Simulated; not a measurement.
# AsHO₂ (triplet): geometry optimisation

Where does this start of AsHO₂ (triplet) end when it is relaxed?

Method: UKS PBE0/def2-TZVP; program: unnamed code, Gaussian basis.

**1. Starting geometry**

4 atoms, charge 0, spin multiplicity 3.

Atoms are counted from 1 here; the program's logs count them from 0.

Bond lengths: As1–O2 1.646 Å, As1–O3 1.646 Å, As1–H4 1.528 Å. Angles: O2–As1–O3 92.9°, O2–As1–H4 105.9°, O3–As1–H4 105.9°.

Geometry (Å):

```xyz
4
AsHO2
As   -0.1176   -0.2093   -0.2278
O     1.3385   -0.0531    0.5241
O    -0.7376    1.1220    0.5159
H    -0.7997   -1.4099    0.4259
```

The start was built by rule and, where that kept it together, relaxed with GFN2-xTB. Sticks and bond lists go by distance. No spin-orbit coupling is included. 

**2. Relaxation**

Input file in.yaml:

```yaml
crystal:
  periodic: [false, false, false]
  atoms:
    - {symbol: As, position_ang: [-0.117561, -0.209284, -0.227814]}
    - {symbol: O, position_ang: [1.338464, -0.053107, 0.524070]}
    - {symbol: O, position_ang: [-0.737574, 1.121955, 0.515903]}
    - {symbol: H, position_ang: [-0.799673, -1.409860, 0.425864]}
basis:
  gaussian: {orbitals: def2-TZVP}
magnetization: {spin_polarized: true, initial_magnetization: 2}
hamiltonian: {xc: pbe0}
relax: {f_tol: 0.004, max_steps: 80}
```

Started as:

```sh
$ dft run in.yaml --threads 1 --pin off --events-out ev --progress --plain --max-ram 2176MiB
```

The log of the run:

```text
Functional definition: PBE0
  name "PBE0"
  cite "Adamo & Barone, J. Chem. Phys. 110, 6158 (1999) doi:10.1063/1.478522"
  cite "Perdew, Burke & Ernzerhof, Phys. Rev. Lett. 77, 3865 (1996) doi:10.1103/PhysRevLett.77.3865"
  parent pbe
  parameter a = 0.25
  parameter kappa = 0.804
  parameter beta = 0.06672455060314922
  exchange = (1 - a)*pbe_x(kappa = kappa, mu = beta*pi^2/3) + a*exact_x
  correlation = pbe_c(beta = beta)
769 factors; their error is unknown
mean field evaluation 1: about -64931.5420 eV, gradient 4.1e1 eV
mean field evaluation 2: about -64908.4274 eV, gradient 8.7e1 eV
mean field evaluation 4: about -64937.5347 eV, gradient 2.0e0 eV
mean field evaluation 8: about -64937.5808 eV, gradient 2.8e-1 eV
mean field evaluation 16: about -64937.8523 eV, gradient 7.2e-2 eV
mean field evaluation 32: about -64937.8524 eV, gradient 4.0e-5 eV
mean field -64937.85242167 eV, -2386.4220600391 hartree, gradient 2.1e-6 eV, S^2 2.018266; 3 other end points of the search recorded, 0 dependent functions left out
the calculation of the forces begins
reference -64937.85244131 eV, -2386.4220607607 hartree; 26, 24 occupied and 90, 92 virtual orbitals, 769 factors
relax step   1: F+E_penalty+E_count = -64937.85242167 eV  Δ(F+E_penalty+E_count) = +0.000e0 eV  max|allowed force component| = 2.062e0 eV/Å  Δτ_max = 0.0000 Å  (130 SCF iters, accepted)
these checks for a lower state are left out or cut short: starts, cluster_reference, orbital_swaps, neighbouring_geometries, increment
769 factors; their error is unknown
mean field -64937.96857482 eV, -2386.4263285885 hartree, gradient 1.8e-5 eV, S^2 2.018993; 0 other end points of the search recorded, 0 dependent functions left out
the calculation of the forces begins
reference -64937.96859453 eV, -2386.4263293129 hartree; 26, 24 occupied and 90, 92 virtual orbitals, 769 factors
relax step   2: F+E_penalty+E_count = -64937.96857482 eV  Δ(F+E_penalty+E_count) = -1.162e-1 eV  max|allowed force component| = 9.726e-1 eV/Å  Δτ_max = 0.0476 Å  (64 SCF iters, accepted)
these checks for a lower state are left out or cut short: starts, cluster_reference, orbital_swaps, neighbouring_geometries, increment
769 factors; their error is unknown
mean field evaluation 64: about -64937.7776 eV, gradient 2.6e-1 eV
mean field -64938.05377663 eV, -2386.4294596973 hartree, gradient 8.4e-6 eV, S^2 2.017145; 0 other end points of the search recorded, 0 dependent functions left out
the calculation of the forces begins
reference -64938.05379622 eV, -2386.4294604173 hartree; 26, 24 occupied and 90, 92 virtual orbitals, 769 factors
relax step   3: F+E_penalty+E_count = -64938.05377663 eV  Δ(F+E_penalty+E_count) = -8.520e-2 eV  max|allowed force component| = 2.252e-1 eV/Å  Δτ_max = 0.0835 Å  (77 SCF iters, accepted)
these checks for a lower state are left out or cut short: starts, cluster_reference, orbital_swaps, neighbouring_geometries, increment
769 factors; their error is unknown
mean field -64938.06721680 eV, -2386.4299536144 hartree, gradient 6.5e-6 eV, S^2 2.015056; 0 other end points of the search recorded, 0 dependent functions left out
the calculation of the forces begins
reference -64938.06723632 eV, -2386.4299543319 hartree; 26, 24 occupied and 90, 92 virtual orbitals, 769 factors
relax step   4: F+E_penalty+E_count = -64938.06721680 eV  Δ(F+E_penalty+E_count) = -1.344e-2 eV  max|allowed force component| = 2.843e-1 eV/Å  Δτ_max = 0.0701 Å  (67 SCF iters, accepted)
these checks for a lower state are left out or cut short: starts, cluster_reference, orbital_swaps, neighbouring_geometries, increment
769 factors; their error is unknown
mean field evaluation 96: about -64938.0693 eV, gradient 4.3e-3 eV
mean field -64938.06928099 eV, -2386.4300294722 hartree, gradient 2.1e-6 eV, S^2 2.015303; 0 other end points of the search recorded, 0 dependent functions left out
the calculation of the forces begins
reference -64938.06930047 eV, -2386.4300301880 hartree; 26, 24 occupied and 90, 92 virtual orbitals, 769 factors
relax step   5: F+E_penalty+E_count = -64938.06928099 eV  Δ(F+E_penalty+E_count) = -2.064e-3 eV  max|allowed force component| = 1.869e-1 eV/Å  Δτ_max = 0.0231 Å  (66 SCF iters, accepted)
these checks for a lower state are left out or cut short: starts, cluster_reference, orbital_swaps, neighbouring_geometries, increment
769 factors; their error is unknown
mean field -64938.07074048 eV, -2386.4300831073 hartree, gradient 1.2e-5 eV, S^2 2.015326; 0 other end points of the search recorded, 0 dependent functions left out
the calculation of the forces begins
reference -64938.07075998 eV, -2386.4300838238 hartree; 26, 24 occupied and 90, 92 virtual orbitals, 769 factors
relax step   6: F+E_penalty+E_count = -64938.07074048 eV  Δ(F+E_penalty+E_count) = -1.459e-3 eV  max|allowed force component| = 1.161e-2 eV/Å  Δτ_max = 0.0117 Å  (63 SCF iters, accepted)
these checks for a lower state are left out or cut short: starts, cluster_reference, orbital_swaps, neighbouring_geometries, increment
769 factors; their error is unknown
mean field evaluation 128: about -64938.0707 eV, gradient 2.1e-5 eV
mean field -64938.07074656 eV, -2386.4300833307 hartree, gradient 1.1e-5 eV, S^2 2.015321; 0 other end points of the search recorded, 0 dependent functions left out
the calculation of the forces begins
reference -64938.07076605 eV, -2386.4300840472 hartree; 26, 24 occupied and 90, 92 virtual orbitals, 769 factors
relax step   7: F+E_penalty+E_count = -64938.07074656 eV  Δ(F+E_penalty+E_count) = -6.077e-6 eV  max|allowed force component| = 5.385e-4 eV/Å  Δτ_max = 0.0007 Å  (66 SCF iters, accepted)
769 factors; their error is unknown
mean field evaluation 160: about -64937.1537 eV, gradient 1.4e-2 eV
mean field evaluation 192: about -64937.8849 eV, gradient 1.9e0 eV
mean field -64938.07074656 eV, -2386.4300833307 hartree, gradient 1.7e-6 eV, S^2 2.015321; 7 other end points of the search recorded, 0 dependent functions left out
the calculation of the forces begins
reference -64938.07076605 eV, -2386.4300840472 hartree; 26, 24 occupied and 90, 92 virtual orbitals, 769 factors
Total energy: -64938.07076605 eV, -2386.4300840472 hartree
Atom 0 at    -0.090771    -0.162079    -0.245931 Å, force    -0.000261    -0.000462    -0.000054 eV/Å
Atom 1 at     1.453027    -0.188688     0.520464 Å, force     0.000538     0.000055     0.000117 eV/Å
Atom 2 at    -0.912759     1.150375     0.511157 Å, force    -0.000230     0.000490     0.000114 eV/Å
Atom 3 at    -0.765841    -1.349904     0.452333 Å, force    -0.000047    -0.000083    -0.000176 eV/Å
Dipole moment:    -0.209342    -0.371943    -0.300487 e Å
```

Wall time 99 s (1 thread of Arm Neoverse V2, shared host); peak memory 0.39 GiB.

Energy and force along the way:

```
step  energy from step 1 (eV)  largest force component (eV/Å)
   1                   0.0000                          2.0616
   2                  -0.1162                          0.9726
   3                  -0.2014                          0.2252
   4                  -0.2148                          0.2843
   5                  -0.2169                          0.1869
   6                  -0.2183                          0.0116
   7                  -0.2183                          0.0005
```

Bond lengths before and after, largest changes first:

```
  bond  before (Å)  after (Å)  change (Å)
As1–O2       1.646      1.724      +0.078
As1–O3       1.646      1.724      +0.078
As1–H4       1.528      1.534      +0.007
```

Mulliken charges at the end point, from the report:

```
atom  value (e)
 As1       0.54
  O2      -0.31
  O3      -0.31
  H4       0.08
```

At the end: Bond lengths: As1–O2 1.724 Å, As1–O3 1.724 Å, As1–H4 1.534 Å. Angles: O2–As1–O3 104.1°, O2–As1–H4 100.4°, O3–As1–H4 100.4°.

**3. Outcome**

| quantity | value |
| --- | --- |
| steps | 7 |
| energy gained | 0.218 eV |
| shift from the start (rms) | 0.134 Å |
| total energy | -64938.0708 eV |
| dipole moment | 2.51 D |
| ⟨S²⟩ | 2.015 |

The bonds of the start are those of the end. As1–O2 went from 1.646 to 1.724 Å. No vibrations were run, so this is a stationary point, not a proven minimum, and this spin need not be the ground state's.
